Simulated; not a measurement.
## Nudged elastic band run: Si11O24, charge -2

Input file:

```yaml
crystal:
  lattice:
    - [-2.457483, 4.256486, 5.431301]
    - [4.914966, 0.0, 5.431301]
    - [4.914966, 8.512971, 0.0]
  atoms:
    - { symbol: Si, position: [-0.00443448, -0.00030909, 0.26486794] }
    - { symbol: Si, position: [0.56479438, 0.10862173, 0.94766501] }
    - { symbol: Si, position: [0.92453218, 0.39686222, 0.04395318] }
    - { symbol: O, position: [0.43802901, 0.32833227, 0.95843511] }
    - { symbol: O, position: [0.1878296, 0.91866235, 0.33643868] }
    - { symbol: O, position: [0.52332536, 0.93448786, 0.10438608] }
    - { symbol: O, position: [0.05492034, 0.17161814, 0.1143583] }
    - { symbol: O, position: [0.9850451, 0.56848382, 0.08226721] }
    - { symbol: O, position: [0.30076541, 0.62535815, 0.14556356] }
    - { symbol: Si, position: [0.00552693, -0.00135669, 0.77035539] }
    - { symbol: Si, position: [0.56240908, 0.10462002, 0.44580807] }
    - { symbol: Si, position: [0.9338744, 0.40112747, 0.5332013] }
    - { symbol: O, position: [0.45501841, 0.32554749, 0.47382838] }
    - { symbol: O, position: [0.20320435, 0.91682214, 0.83263334] }
    - { symbol: O, position: [0.5098761, 0.93547251, 0.59857212] }
    - { symbol: O, position: [0.03985716, 0.17978629, 0.61871202] }
    - { symbol: O, position: [0.97856541, 0.56955996, 0.58328312] }
    - { symbol: O, position: [0.30360276, 0.57284496, 0.64396396] }
    - { symbol: Si, position: [0.49681649, 0.50144282, 0.51618701] }
    - { symbol: Si, position: [0.07676073, 0.60681528, 0.19808131] }
    - { symbol: Si, position: [0.42795423, 0.90305626, 0.28079655] }
    - { symbol: O, position: [0.93554772, 0.82358208, 0.23531625] }
    - { symbol: O, position: [0.69445208, 0.41926478, 0.57960265] }
    - { symbol: O, position: [0.02321044, 0.431216, 0.35535759] }
    - { symbol: O, position: [0.53455844, 0.68412159, 0.36969121] }
    - { symbol: O, position: [0.46999167, 0.07454605, 0.32927266] }
    - { symbol: O, position: [0.80335118, 0.08395608, 0.39103894] }
    - { symbol: Si, position: [0.06246756, 0.59605993, 0.70780841] }
    - { symbol: Si, position: [0.44988096, 0.87613844, 0.78347351] }
    - { symbol: O, position: [0.96728122, 0.82338094, 0.72327693] }
    - { symbol: O, position: [0.69733837, 0.38724184, 0.11482938] }
    - { symbol: O, position: [0.01416971, 0.42931993, 0.86166122] }
    - { symbol: O, position: [0.57890173, 0.65944744, 0.84250547] }
    - { symbol: O, position: [0.50215006, 0.04906838, 0.82549593] }
    - { symbol: O, position: [0.8106032, 0.07659486, 0.89369511] }
total_charge: -2
basis:
  ecutwfc: 420.0
kpoints:
  mp_grid: { grid: [2, 2, 1] }
hamiltonian:
  xc: pbe
  pseudopotentials: { kind: paw, paw: { folder: soft_1 } }
scf:
  occupations: { method: gaussian, width: 0.05 }
  lower_state_search: "off"
neb:
  images: 3
  f_tol: 0.05
  initial_path: linear
  max_iterations: 52
  spring: 2.0
  final_atoms:
    - { symbol: Si, position: [-0.00166928, -0.00162913, 0.27234159] }
    - { symbol: Si, position: [0.49542225, 0.50439654, 1.01005348] }
    - { symbol: Si, position: [0.92570398, 0.40018514, 0.03928097] }
    - { symbol: O, position: [0.4182169, 0.34262544, 0.983259] }
    - { symbol: O, position: [0.18979927, 0.92796057, 0.34082222] }
    - { symbol: O, position: [0.50163136, 0.90258639, 0.09566877] }
    - { symbol: O, position: [0.02786203, 0.17754914, 0.12284018] }
    - { symbol: O, position: [0.97269349, 0.56431435, 0.09350661] }
    - { symbol: O, position: [0.30676074, 0.60023446, 0.13760657] }
    - { symbol: Si, position: [-0.00311921, 0.00551087, 0.78294959] }
    - { symbol: Si, position: [0.56315598, 0.08972973, 0.44546029] }
    - { symbol: Si, position: [0.93432992, 0.3989922, 0.53936126] }
    - { symbol: O, position: [0.4582877, 0.31502958, 0.46850723] }
    - { symbol: O, position: [0.20722428, 0.91920315, 0.83421452] }
    - { symbol: O, position: [0.5060732, 0.91303013, 0.59287651] }
    - { symbol: O, position: [0.03973471, 0.17954421, 0.62349308] }
    - { symbol: O, position: [0.96837628, 0.57436402, 0.58974225] }
    - { symbol: O, position: [0.30543189, 0.56741273, 0.63961216] }
    - { symbol: Si, position: [0.49826482, 0.49238233, 0.51300716] }
    - { symbol: Si, position: [0.07262171, 0.59900839, 0.20387612] }
    - { symbol: Si, position: [0.43518364, 0.89692646, 0.26771923] }
    - { symbol: O, position: [0.95648977, 0.81572231, 0.23745572] }
    - { symbol: O, position: [0.69730989, 0.42255457, 0.57255864] }
    - { symbol: O, position: [0.03903277, 0.42694286, 0.36096093] }
    - { symbol: O, position: [0.53163209, 0.67512103, 0.36590568] }
    - { symbol: O, position: [0.49580252, 0.06350135, 0.31323378] }
    - { symbol: O, position: [0.80320964, 0.07399752, 0.39853074] }
    - { symbol: Si, position: [0.06541471, 0.60308288, 0.70648967] }
    - { symbol: Si, position: [0.44775637, 0.90781582, 0.77398905] }
    - { symbol: O, position: [0.96981447, 0.82437751, 0.73137987] }
    - { symbol: O, position: [0.68690967, 0.42709645, 0.08359601] }
    - { symbol: O, position: [0.02015003, 0.43380737, 0.86107174] }
    - { symbol: O, position: [0.55213835, 0.6819004, 0.85865042] }
    - { symbol: O, position: [0.52042733, 0.08887564, 0.77668183] }
    - { symbol: O, position: [0.82413736, 0.08697116, 0.91273553] }
  order_check: true
```

Launched with:

```bash
$ dft run input.yaml --threads 2 --pin off --max-ram 5120MiB --backend cpu --events-out ev --progress --plain --runs-dir out
```

Output, in part (warnings, iteration lines):

```
NEB end point (image 0): max|allowed force component| = 2.823e-2 eV/Å (the criterion of neb.relax_end_points is 1.000e-2)
NEB end point (image 4): max|allowed force component| = 2.013e-2 eV/Å (the criterion of neb.relax_end_points is 1.000e-2)
NEB iter   1: max|band force component| = 3.295e2 eV/Å  barrier→ = 103.3206 eV  barrier← = 103.3368 eV  Δτ_max = 0.2000 Å  (126 SCF iters)
NEB iter   2: max|band force component| = 6.901e1 eV/Å  barrier→ = 19.5733 eV  barrier← = 19.5895 eV  Δτ_max = 0.1955 Å  (98 SCF iters)
NEB iter   3: max|band force component| = 4.272e1 eV/Å  barrier→ = 11.6741 eV  barrier← = 11.6903 eV  Δτ_max = 0.2000 Å  (90 SCF iters)
NEB iter   4: max|band force component| = 1.670e1 eV/Å  barrier→ = 5.0819 eV  barrier← = 5.0981 eV  Δτ_max = 0.1272 Å  (83 SCF iters)
NEB iter   5: max|band force component| = 1.026e1 eV/Å  barrier→ = 4.1202 eV  barrier← = 4.1364 eV  Δτ_max = 0.1836 Å  (74 SCF iters)
NEB iter   6: max|band force component| = 8.257e0 eV/Å  barrier→ = 3.4893 eV  barrier← = 3.5055 eV  Δτ_max = 0.2000 Å  (65 SCF iters)
NEB iter   7: max|band force component| = 4.721e0 eV/Å  barrier→ = 2.5025 eV  barrier← = 2.5187 eV  Δτ_max = 0.2000 Å  (69 SCF iters)
NEB iter   8: max|band force component| = 2.722e0 eV/Å  barrier→ = 2.4153 eV  barrier← = 2.4315 eV  Δτ_max = 0.0994 Å  (70 SCF iters)
[... lines left out ...]
Error: NEB band did not converge after 52 iterations, 1 of which met `neb.f_tol` and sent the band, or an image, back on the path (`neb.climbing`): max|band force component| = 8.87e-1 eV/Å (threshold 5.0e-2); raise `neb.max_iterations` in a new run, which can start from the last band evaluated …
```

It did not converge within its limit. The band force fell under the threshold earlier too, but the program's further tests of the path sent the band on. The band didn't meet its force threshold, so its energies are provisional: the largest band force was still 0.89 eV/Å, and over the last iterations the top moved between 0.52 and 0.89 eV. Neighbouring images lie up to 3.1 Å apart, so the band is torn or far too coarse. Inner images lie below an end point, which means an intermediate or an end that isn't the lowest structure nearby. Limits of this set-up: coarse k mesh, charged cell in a uniform background, uncorrected.

Final band (atoms are numbered from 1 in the order of the input):

```json
{"image": "0", "path coordinate (Å)": "0.00", "energy (eV)": "0.00", "Si2–O6 (Å)": "1.65", "Si2–O34 (Å)": "1.64", "Si2–O35 (Å)": "1.66"}
{"image": "1", "path coordinate (Å)": "3.06", "energy (eV)": "-1.47", "Si2–O6 (Å)": "1.69", "Si2–O34 (Å)": "1.73", "Si2–O35 (Å)": "1.73"}
{"image": "2", "path coordinate (Å)": "6.11", "energy (eV)": "0.45", "Si2–O6 (Å)": "2.09", "Si2–O34 (Å)": "3.28", "Si2–O35 (Å)": "2.81"}
{"image": "3", "path coordinate (Å)": "8.28", "energy (eV)": "0.52", "Si2–O6 (Å)": "3.48", "Si2–O34 (Å)": "3.84", "Si2–O35 (Å)": "3.48"}
{"image": "4", "path coordinate (Å)": "10.44", "energy (eV)": "-0.02", "Si2–O6 (Å)": "3.31", "Si2–O34 (Å)": "4.15", "Si2–O35 (Å)": "3.42"}
```

The run took 41 min on 2 threads of Arm Neoverse V2 (shared host), peak memory 1.5 GiB.
